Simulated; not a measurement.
# Si on a Ti(111) slab cut from the Fm-3m phase: a probe moved over the surface at fixed height, part 3 of 4

Aim: map the energy of Si on a Ti(111) slab cut from the Fm-3m phase (12 atoms of substrate and one adsorbate in a 2 × 2 cell) over two coordinates, and find its wells, ridges and stiffness.

DFT PBE+D3(BJ), scalar-relativistic, plane waves, PAW. Earlier steps stand in the parts before.

## Step 9: The run at (1/6, 4/6) of the map's two axes

input.yaml reads:

```yaml
crystal:
  lattice:
    - [5.7099611434, 0.0, 0.0]
    - [-2.8549805717, 4.9449714048, 0.0]
    - [0.0, 0.0, 21.5932633302]
  atoms:
    - { symbol: Ti, position: [0.3333333333, 0.1666666667, 0.1852429593] }
    - { symbol: Ti, position: [0.3333333333, 0.6666666667, 0.1852429593] }
    - { symbol: Ti, position: [0.8333333333, 0.1666666667, 0.1852429593] }
    - { symbol: Ti, position: [0.8333333333, 0.6666666667, 0.1852429593] }
    - { symbol: Ti, position: [0.1666666667, 0.3333333333, 0.2894365806] }
    - { symbol: Ti, position: [0.1666666667, 0.8333333333, 0.2894365806] }
    - { symbol: Ti, position: [0.6666666667, 0.3333333333, 0.2894365806] }
    - { symbol: Ti, position: [0.6666666667, 0.8333333333, 0.2894365806] }
    - { symbol: Ti, position: [0.0, 0.0, 0.3933293083] }
    - { symbol: Ti, position: [0.0, 0.5, 0.3933293083] }
    - { symbol: Ti, position: [0.5, 0.0, 0.3933293083] }
    - { symbol: Ti, position: [0.5, 0.5, 0.3933293083] }
    - { symbol: Si, position: [0.0833333333, 0.3333333333, 0.5368926018] }
basis:
  ecutwfc: 420
kpoints:
  mp_grid: { grid: [6, 6, 1] }
hamiltonian:
  xc: pbe
  pseudopotentials: { kind: paw, paw: { folder: soft_1 } }
  dispersion: d3bj
scf:
  occupations: { method: gaussian, width: 0.1 }
output:
  forces: true
  eigenvalues: true
  write_density: true
  write_potential: true
  elf: true
  volumetric_format: npy
efield:
  axis: 3
  dipole_correction: true
  ramp_width: 0.04
```

Started as:

```bash
$ dft run input.yaml --threads 2 --pin off --max-ram 6144MiB --backend cpu --events-out ev --progress --plain --runs-dir out
```

What it wrote:

```text
Warning: RAYON_NUM_THREADS=2 ignored (pool sized by the plan → 2); use --threads N
Engine: dft, x86_64-unknown-linux-gnu
Pseudopotentials: kind: paw
Pseudopotential: Ti, paw, valence charge 12, recommended cutoff 420 eV (normal), <dir>
Pseudopotential: Si, paw, valence charge 4, recommended cutoff 420 eV (normal), <dir>
Functional definition: PBE
  parameter kappa = 0.804
  parameter beta = 0.06672455060314922
  exchange = pbe_x(kappa = kappa, mu = beta*pi^2/3)
  correlation = pbe_c(beta = beta)
Crystal: 13 atoms, lattice volume = 609.699 Å³
Basis set: ecut = 420 eV, 11989 PW (Γ), exchange–correlation on 80×80×300 points (8 copies of the dense FFT grid, shifted against one another)
Bands: 89, of which v1, the nominal top of the filled ones, is band 74 counted from 1 (73 counted from 0)
Symmetry: 1 space group operations
Space group: P1 (ITA 1), of the structure as read, at distance tolerance 8.5e-5 Å
k-points: 20 of 36 (time reversal used)
Non-local potential: Ti, projectors of the file, l = 0: 3, l = 1: 2, l = 2: 3, l = 3: 1
Non-local potential: Si, projectors of the file, l = 0: 2, l = 1: 2, l = 2: 1
PAW form: soft (Blöchl's): semilocal exchange-correlation on the pseudo side does not see the compensation charge
PAW one-centre angular grid: Ti, 590 points (default); XC on 64 Gauss nodes
PAW one-centre angular grid: Si, 110 points (default); XC on 64 Gauss nodes
Initial density: superposition of atomic densities (neutral atoms: chi_scale 0, normalization atom)
Initial wavefunctions: pseudopotential atomic-orbital guess
Functional: x = pbe(κ = 0.804, μ = 0.2195149727645171), c = pbe(β = 0.06672455060314922)
SCF iter   1: F=—  HF=-30644.971563 eV  |F-HF|=—  |Δ(HF+E_count)|=         —  Δρ=5.82e-2  dr2=2.61e2  ethr=3.10e-3  p=0.000 e·Å  D=4.92e-7 V/Å  ΔV_dip=-0.00 eV  dr2_dipole=1.36e1  V_vac-E_F(+/−)=8.06/8.06 eV  ⟨swp⟩=10.3  Hψ=8963  notcnv=0
efield: sawtooth ramp at fractional position 0.8411 (placed from the atoms, in the widest stretch of the axis that holds none; the zero of the levels goes with the place), width 0.0400; the density the first Hamiltonian is built on has a dipole p = 0.000 e·Å; the dipole correction subtracts the counter field D = 4.92e-7 V/Å, which shifts the + side's vacuum level by -0.00 eV against the − side's; the planar-averaged density in the ramp window peaks in size at 1.5e-6 e/Å³
preconditioner: auto → LDOS  [metal: Δε(μ)=0.013 eV  Ē_g=2.783 eV  σ=0.100 eV  W_gap=0.08  n_scr=80 (ndim 8)  ℏωp=10.8 eV  f_vac=0.517  D(μ)=25.20/eV (n_scr^D=228)  β→1.0]
SCF iter   2: F=—  HF=-30640.003712 eV  |F-HF|=—  |Δ(HF+E_count)|=    4.97e0  Δρ=4.68e-2  dr2=2.07e2  ethr=3.10e-3  p=0.474 e·Å  D=1.41e-1 V/Å  ΔV_dip=-3.03 eV  dr2_dipole=6.24e1  V_vac-E_F(+/−)=0.79/3.82 eV  ⟨swp⟩=12.7  Hψ=13435  notcnv=1  defer=59
SCF iter   3: F=—  HF=-30627.775431 eV  |F-HF|=—  |Δ(HF+E_count)|=    1.22e1  Δρ=1.07e-2  dr2=1.10e0  ethr=3.10e-3  p=0.125 e·Å  D=3.71e-2 V/Å  ΔV_dip=-0.80 eV  dr2_dipole=1.43e-5  V_vac-E_F(+/−)=4.41/5.21 eV  ⟨swp⟩=11.2  Hψ=6736  notcnv=0  defer=90
SCF iter   4: F=—  HF=-30627.848576 eV  |F-HF|=—  |Δ(HF+E_count)|=   7.31e-2  Δρ=4.33e-3  dr2=4.24e-1  ethr=7.46e-4  p=0.100 e·Å  D=2.96e-2 V/Å  ΔV_dip=-0.64 eV  dr2_dipole=6.34e-3  V_vac-E_F(+/−)=4.51/5.15 eV  ⟨swp⟩=6.8  Hψ=3511  notcnv=0  defer=93
SCF iter   5: F=—  HF=-30627.852605 eV  |F-HF|=—  |Δ(HF+E_count)|=   4.03e-3  Δρ=2.87e-3  dr2=9.67e-2  ethr=2.87e-4  p=0.058 e·Å  D=1.72e-2 V/Å  ΔV_dip=-0.37 eV  dr2_dipole=8.67e-4  V_vac-E_F(+/−)=4.46/4.84 eV  ⟨swp⟩=2.7  Hψ=2622  notcnv=0  defer=79
SCF iter   6: F=—  HF=-30627.847727 eV  |F-HF|=—  |Δ(HF+E_count)|=   4.88e-3  Δρ=9.61e-4  dr2=4.37e-2  ethr=6.54e-5  p=0.042 e·Å  D=1.23e-2 V/Å  ΔV_dip=-0.27 eV  dr2_dipole=4.10e-4  V_vac-E_F(+/−)=4.46/4.73 eV  ⟨swp⟩=2.8  Hψ=2690  notcnv=0  defer=77
SCF iter   7: F=—  HF=-30627.847733 eV  |F-HF|=—  |Δ(HF+E_count)|=   5.93e-6  Δρ=5.94e-4  dr2=7.61e-3  ethr=2.95e-5  p=0.030 e·Å  D=8.86e-3 V/Å  ΔV_dip=-0.19 eV  dr2_dipole=1.14e-3  V_vac-E_F(+/−)=4.52/4.71 eV  ⟨swp⟩=1.8  Hψ=2027  notcnv=0  defer=76
SCF iter   8: F=—  HF=-30627.847460 eV  |F-HF|=—  |Δ(HF+E_count)|=   2.73e-4  Δρ=2.27e-4  dr2=1.36e-3  ethr=5.15e-6  p=0.027 e·Å  D=7.88e-3 V/Å  ΔV_dip=-0.17 eV  dr2_dipole=7.01e-5  V_vac-E_F(+/−)=4.52/4.69 eV  ⟨swp⟩=1.9  Hψ=2211  notcnv=0  defer=77
SCF iter   9: F=—  HF=-30627.847420 eV  |F-HF|=—  |Δ(HF+E_count)|=   3.98e-5  Δρ=6.28e-5  dr2=6.01e-5  ethr=9.16e-7  p=0.024 e·Å  D=7.19e-3 V/Å  ΔV_dip=-0.16 eV  dr2_dipole=5.15e-9  V_vac-E_F(+/−)=4.52/4.67 eV  ⟨swp⟩=2.4  Hψ=2051  notcnv=0  defer=76
SCF iter  10: F=—  HF=-30627.847554 eV  |F-HF|=—  |Δ(HF+E_count)|=   1.34e-4  Δρ=2.14e-5  dr2=5.15e-6  ethr=4.06e-8  p=0.023 e·Å  D=6.86e-3 V/Å  ΔV_dip=-0.15 eV  dr2_dipole=4.33e-8  V_vac-E_F(+/−)=4.51/4.66 eV  ⟨swp⟩=4.0  Hψ=3118  notcnv=0  defer=76
SCF iter  11: F=—  HF=-30627.847556 eV  |F-HF|=—  |Δ(HF+E_count)|=   1.89e-6  Δρ=9.48e-6  dr2=8.90e-7  ethr=3.48e-9  p=0.023 e·Å  D=6.79e-3 V/Å  ΔV_dip=-0.15 eV  dr2_dipole=1.36e-8  V_vac-E_F(+/−)=4.51/4.66 eV  ⟨swp⟩=3.1  Hψ=3000  notcnv=0  defer=76
SCF iter  12: F=-30627.847556 eV  HF=-30627.847556 eV  |F-HF|=1.20e-7  |Δ(HF+E_count)|=   2.19e-7  Δρ=2.75e-6  dr2=5.35e-8  ethr=6.76e-11  p=0.023 e·Å  D=6.75e-3 V/Å  ΔV_dip=-0.15 eV  dr2_dipole=2.88e-9  V_vac-E_F(+/−)=4.51/4.66 eV  ⟨swp⟩=33.5  Hψ=19969  notcnv=0
SCF 1 converged in 12 iterations: F = -30627.847556 eV  dr2 = 5.35e-8
WARN: The output density's exchange-correlation potential varies sharply where the density is thin. Do not read a vacuum level from v_tot or v_xc, or from such a field of the output density. On a cell that repeats whose density bears no net charge and no dipole along the vacuum's axis use v_es (v_loc + v_h of the components); under efield.dipole_correction with no amplitude use v_es + v_field, which holds any external_charges[].barrier, or the levels of the report's work_function block, which leave it out; under a non-zero efield.amplitude the vacuum is tilted and has no level; on a cell that repeats and bears such a dipole with no correction it is tilted too, and efield.dipole_correction with no amplitude gives each side of its ramp a level where efield: is served; in a cell that repeats whose density bears a net charge (total_charge, or a fill off its count) it is curved and has none; of a slab under crystal.periodic whose density bears no net charge use v_es, which has a level on each side, short of where the two are joined; of another it falls or rises all the way out and has none; of a slab beside external_charges read slab_vacuum_level instead, which it has where they leave it neutral. The grid or the basis barely resolves most such structure, and the values can differ between equally converged runs; as a rule a tighter scf.convergence.dr2_threshold does not remove it. Where the density itself ripples (under the LDA too) a higher basis.ecutwfc lessens it. The files hold the spikes' plane waves up to the density's cutoff. Files: v_tot_of_output_density and the like, and their columns of v_z.tsv (output.write_potential); v_xc_of_output_density and the like, and their columns of v_comp_z.tsv (output.write_potential_components). Measured: with its Gaussian average of σ = 0.25 Å subtracted twice, the exchange-correlation potential is over 0.1 eV at 1022 of the grid points where the equally averaged density (valence and model cores) is under 1e-3 e/Å³, and 0.328 eV at the most among them, at an averaged density of 9.7e-4 e/Å³. The input density's (outcome.potential() and, of a run that writes arrays, v_tot and v_xc) is over 0.1 eV, so measured, at 1037 points of its own thin density, 0.328 eV at the most. See output.write_potential in the manual, Limitations
SCF converged after 12 iterations
Free energy (F): -30627.847556 eV
Harris-Foulkes:  -30627.847556 eV  (|F-HF|=1.20e-7)
Internal energy: -30627.731604 eV  (E = F + TS)
E sigma→0 (E₀):  -30627.789580 eV
Entropy (-TS):   -0.115952 eV (-8.919 meV/atom)
Fermi energy:    1.999130 eV
Dipole field:    D = 0.006711 V/Å  (p = 0.022613 e·Å, saw-weighted, corrected)
Work function:   Φ+ = 4.5144 eV   Φ− = 4.6592 eV
Levels:          The Fermi level and band energies are counted from a zero that moves with the ramp; work functions are not
--- Per-component energies (eV) ---
  E_band       = -3517.146620
  E_kinetic    = 3418.946540
  E_local      = -126184.364452  (includes V_loc(G=0)·N_el)
  E_nonlocal   = 754.908181
  E_hartree    = 61186.285784
  E_xc         = -1443.523825
  E_vxc        = -1783.701292  (∫ρ·V_xc dr)
  E_paw        = -13021.745748  (= ΣΔE_a)
  E_vpaw       = -2096.927487  (= ΣTr[D̂ρ^β])
  E_aug_tail   = -0.000848  (compensation charges beyond the density's cutoff)
  E_efield     = 0.000076  (sawtooth field / dipole correction)
  E_vefield    = 1.395155  (∫n·V_field dr)
  E_ewald      = 44667.306832
  E_disp       = -5.544143  (pairwise vdW)
  E_smearing   = -0.115952  (= −TS)
  E_closure    = -0.000000  (closes the sum)
  Σ components = -30627.847556   (vs F -30627.847556, Δ=0.00e0)
--- Forces (eV/Å), atoms counted from 1 ---
  atom   1  Ti     0.02308725    -0.01656147     0.06939286
  atom   2  Ti    -0.01007216     0.02992560     0.06097496
  atom   3  Ti    -0.02968226    -0.00929072     0.05264099
  atom   4  Ti     0.00892153    -0.00168671     0.04885764
  atom   5  Ti     0.05475664    -0.00188173    -0.28635029
  atom   6  Ti     0.00281003     0.02080943    -0.22504261
  atom   7  Ti    -0.03120700    -0.00340743    -0.21420671
  atom   8  Ti     0.00101821    -0.01683171    -0.20652146
  atom   9  Ti    -0.08066512     0.35941032     0.85167358
  atom  10  Ti     0.28155873    -0.25244730     0.95989717
  atom  11  Ti     0.07290276     0.02471190     0.65543328
  atom  12  Ti    -0.28587097    -0.15795664     0.77290174
  atom  13  Si    -0.00755619     0.02520557    -2.53961941
  max |Σ_I F_I| component: 3.17e-5 eV/Å
--- Band table (eV; the first three rows and the last of 20) ---
  k-point 0: bands = ["-54.8019", "-54.7223", "-54.7096", "-54.6814", "-54.6548", "-54.6146", "-54.6125", "-54.6112", "-54.4404", "-54.3543", "-54.3533", "-54.3513", "-31.3662", "-31.3569", "-31.3442", "-31.2914", "-31.2743", "-31.2726", "-31.2675", "-31.2031", "-31.1866", "-31.1778", "-31.0572", "-30.9849", "-30.9654", "-30.9442", "-30.8621", "-30.8571", "-30.8468", "-30.7980", "-30.7976", "-30.7965", "-30.7949", "-30.7944", "-30.7924", "-30.7053", "-30.7033", "-30.6518", "-30.6510", "-30.5925", "-30.5903", "-30.5878", "-30.5495", "-30.5102", "-30.5039", "-30.5011", "-30.3796", "-30.3784", "-4.5195", "-3.6121", "-2.2211", "-1.0428", "-0.5889", "-0.5868", "-0.5738", "-0.3797", "-0.3728", "-0.3695", "0.0650", "0.0718", "0.0782", "0.3004", "0.3031", "0.3052", "0.9849", "1.0241", "1.0409", "1.3946", "1.8953", "2.1176", "2.1898", "2.2933", "2.3797", "2.4440", "2.5534", "2.6330", "2.7261", "2.7264", "2.7738", "2.8106", "2.8372", "2.9346", "2.9362", "2.9383", "2.9552", "2.9555", "2.9837", "2.9843", "3.1006"]
  k-point 1: bands = ["-54.7956", "-54.7161", "-54.7106", "-54.6842", "-54.6567", "-54.6206", "-54.6128", "-54.6124", "-54.4346", "-54.3591", "-54.3539", "-54.3518", "-31.3418", "-31.3286", "-31.3146", "-31.2777", "-31.2519", "-31.2475", "-31.2329", "-31.1886", "-31.1701", "-31.1597", "-31.0546", "-30.9944", "-30.9774", "-30.9565", "-30.8843", "-30.8735", "-30.8451", "-30.8244", "-30.8237", "-30.7875", "-30.7856", "-30.7845", "-30.7793", "-30.7489", "-30.7136", "-30.6991", "-30.6612", "-30.5873", "-30.5841", "-30.5814", "-30.5413", "-30.5281", "-30.5235", "-30.4962", "-30.4169", "-30.3874", "-4.4868", "-3.4180", "-2.0325", "-0.8578", "-0.6646", "-0.4821", "-0.4724", "-0.4440", "-0.2764", "-0.2710", "0.1894", "0.2406", "0.2476", "0.3950", "0.4070", "0.4078", "1.0192", "1.0582", "1.0810", "1.3825", "1.8687", "1.8806", "2.0476", "2.2341", "2.3093", "2.3900", "2.4156", "2.4478", "2.6186", "2.6522", "2.6768", "2.6900", "2.8130", "2.8444", "2.8590", "2.8740", "2.9489", "2.9831", "2.9971", "3.0236", "3.0535"]
  k-point 2: bands = ["-54.7796", "-54.7196", "-54.6951", "-54.6901", "-54.6594", "-54.6405", "-54.6131", "-54.6125", "-54.4186", "-54.3749", "-54.3539", "-54.3519", "-31.2875", "-31.2695", "-31.2452", "-31.2235", "-31.1985", "-31.1932", "-31.1593", "-31.1389", "-31.1277", "-31.1138", "-31.0498", "-31.0172", "-31.0068", "-30.9860", "-30.9363", "-30.9222", "-30.8856", "-30.8837", "-30.8645", "-30.8204", "-30.8157", "-30.7615", "-30.7576", "-30.7565", "-30.7386", "-30.7302", "-30.6882", "-30.5920", "-30.5877", "-30.5674", "-30.5635", "-30.5610", "-30.5376", "-30.5152", "-30.4738", "-30.4104", "-4.4253", "-2.8585", "-1.5149", "-1.2009", "-0.4794", "-0.3636", "-0.2344", "-0.2255", "-0.0138", "-0.0045", "0.3509", "0.6495", "0.6584", "0.6712", "0.6910", "0.6933", "1.1015", "1.1515", "1.1856", "1.2917", "1.5869", "1.6801", "1.7335", "1.8481", "1.8835", "2.0503", "2.0761", "2.1484", "2.2996", "2.3997", "2.4184", "2.4450", "2.5238", "2.5865", "2.5958", "2.6712", "2.8083", "2.8739", "2.9487", "2.9876", "3.0312"]
  k-point 19: bands = ["-54.7645", "-54.7367", "-54.6815", "-54.6697", "-54.6679", "-54.6643", "-54.6135", "-54.6121", "-54.3978", "-54.3957", "-54.3541", "-54.3518", "-31.2420", "-31.2369", "-31.2127", "-31.1936", "-31.1634", "-31.1589", "-31.1143", "-31.1123", "-31.0731", "-31.0617", "-31.0324", "-31.0268", "-31.0096", "-31.0056", "-30.9649", "-30.9637", "-30.9571", "-30.9383", "-30.9215", "-30.9204", "-30.7823", "-30.7757", "-30.7334", "-30.7318", "-30.7256", "-30.7234", "-30.6386", "-30.6365", "-30.6232", "-30.6149", "-30.5686", "-30.5662", "-30.5461", "-30.5450", "-30.4417", "-30.4415", "-4.3957", "-2.0451", "-2.0365", "-0.8743", "-0.8476", "-0.0736", "-0.0720", "0.1639", "0.1707", "0.1863", "0.1925", "0.9047", "0.9108", "0.9195", "0.9325", "1.0115", "1.0454", "1.2592", "1.2758", "1.3524", "1.4758", "1.5097", "1.5164", "1.6348", "1.6503", "1.7152", "1.8157", "1.9644", "1.9681", "1.9965", "2.0191", "2.2356", "2.2659", "2.4742", "2.5537", "2.6354", "2.7175", "2.7387", "2.8086", "2.8552", "3.0798"]
```

Run time: 32 s. Hardware: 2 threads of AMD EPYC 9R45 (Zen 5), shared host; peak memory 1.5 GiB.

This gives work function 4.51 eV (top face), 4.66 eV (bottom face); dipole along +c 0.023 e·Å per cell.

Plane-averaged electrostatic potential energy of an electron across the slab, counted from the Fermi level:

z (Å), V (eV) and a bar:
```
     0.00       4.65 ##############################
     0.29       4.64 ##############################
     0.58       4.63 ##############################
     1.15       4.55 ##############################
     1.44       4.45 ##############################
     1.73       4.27 #############################
     2.02       3.93 #############################
     2.59       2.19 ##########################
     2.88       0.26 #######################
     3.17      -3.69 #################
     3.45      -9.74 ########
     4.03     -15.09 
     4.32     -12.95 ###
     4.61      -7.83 ###########
     4.89      -2.42 ###################
     5.47      -4.28 ################
     5.76     -10.05 ########
     6.05     -14.01 ##
     6.33     -14.70 #
     6.91      -6.69 #############
     7.20      -1.85 ####################
     7.49      -1.39 #####################
     7.77      -5.54 ###############
     8.35     -14.62 #
     8.64     -14.84 
     8.93     -11.82 #####
     9.21      -6.00 ##############
     9.79       1.86 ##########################
    10.08       3.21 ############################
    10.36       3.68 #############################
    10.65       3.35 ############################
    11.23       0.65 ########################
    11.52       0.27 #######################
    11.80       0.29 #######################
    12.09       1.06 #########################
    12.67       3.59 ############################
    12.96       4.06 #############################
    13.24       4.30 #############################
    13.53       4.41 ##############################
    14.11       4.49 ##############################
    14.40       4.50 ##############################
    14.68       4.51 ##############################
    14.97       4.51 ##############################
    15.55       4.51 ##############################
    15.84       4.51 ##############################
    16.12       4.51 ##############################
    16.41       4.51 ##############################
    16.99       4.51 ##############################
    17.27       4.51 ##############################
    17.56       4.51 ##############################
```

Density in a lattice plane of the grid's cell (edges 5.71 and 21.59 Å, at 0.333 of the third edge), which holds Ti and Si.

Ten even steps from '0' (0.00 e/Å³) to '9' (9.90 e/Å³):
```
000000
000000
000000
000000
000000
000000
000000
000000
000000
000000
000000
000000
000000
090090
000000
000000
000000
000000
000000
000000
```
Columns run along the first of these edges and rows up along the second, over one cell in 6 and 20 even steps from the bottom left corner. Atoms in the plane (fractional): Ti at (0.17, 0.29), Ti at (0.67, 0.29), Si at (0.08, 0.54).

ELF in the same plane.

Ten even steps from '0' (0.00) to '9' (0.94):
```
000000
000000
000000
000000
000000
000000
441001
996006
887007
885125
463243
252262
232232
171171
232232
172171
151151
343343
000000
000000
```
Columns run along the first of these edges and rows up along the second, over one cell in 6 and 20 even steps from the bottom left corner. Atoms in the plane (fractional): Ti at (0.17, 0.29), Ti at (0.67, 0.29), Si at (0.08, 0.54).

Both are smooth fields of the valence electrons: close to the nuclei they are not physical.

Outside the cores ELF peaks at 0.97 beside Si, off the lines to its neighbours, 1.0 Å from Si; 0.82 in the shell around Si, 1.0 Å from Si; 0.76 between the atoms, 1.6 Å from Ti.

(Part 3 of 4 ends here.)
